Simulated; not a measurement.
BiTe: the effect of target pressure

The system is BiTe.

```xyz
2
Lattice="0.0000 3.2350 3.2350 3.2350 0.0000 3.2350 3.2350 3.2350 0.0000" Properties=species:S:1:pos:R:3 pbc="T T T"
Bi    0.0000    0.0000    0.0000
Te    3.2350    3.2350    3.2350
```

Alike in all runs:

| Quantity | Value |
| --- | --- |
| Program | unnamed code |
| Task | relaxation of cell and atoms |
| Functional | PBE |
| Potentials or basis | built-in PAW |
| Cutoff | 420 eV (not typed: the program's choice for these potentials) |
| k mesh | 7 × 7 × 7 |
| Occupations | fermi-dirac, width 0.05 eV |
| Spin | no spin polarisation |

Each run relaxes the cell or the atoms first.

```csv
target pressure,target pressure,relaxed volume (Å³/atom)
0 GPa,-,?
2 GPa,2 GPa,33.18
5 GPa,5 GPa,31.60
10 GPa,10 GPa,29.61
20 GPa,20 GPa,26.94
30 GPa,30 GPa,25.15
```

What does the run with target pressure 0 GPa give?

Relaxed volume 34.51 Å³/atom.

Worked out: In Murnaghan's law V^(-B') rises as a straight line in P. The other rows fit best with B' = 3.9, V0 = 34.47 Å³/atom and B0 = 48 GPa, which gives 34.47 Å³/atom at 0 GPa, against the run's 34.51.

Caveats: the plane-wave basis is chosen anew once the cell has moved, so the energies of steps on either side of that aren't comparable; the volume moved by over 15 % (some runs).

Time and hardware: 6 timed runs behind this (PBE cell relaxation; inputs of 2 atoms) took 3.2 to 4.9 s of wall time each (median 4 s), on 2 threads of Arm Neoverse V2. Launch command: `dft run input.yaml --threads 2 --pin off --max-ram 5632MiB --backend cpu --events-out ev --progress --plain --runs-dir out`. The hosts were shared with other jobs. The program was a development build.
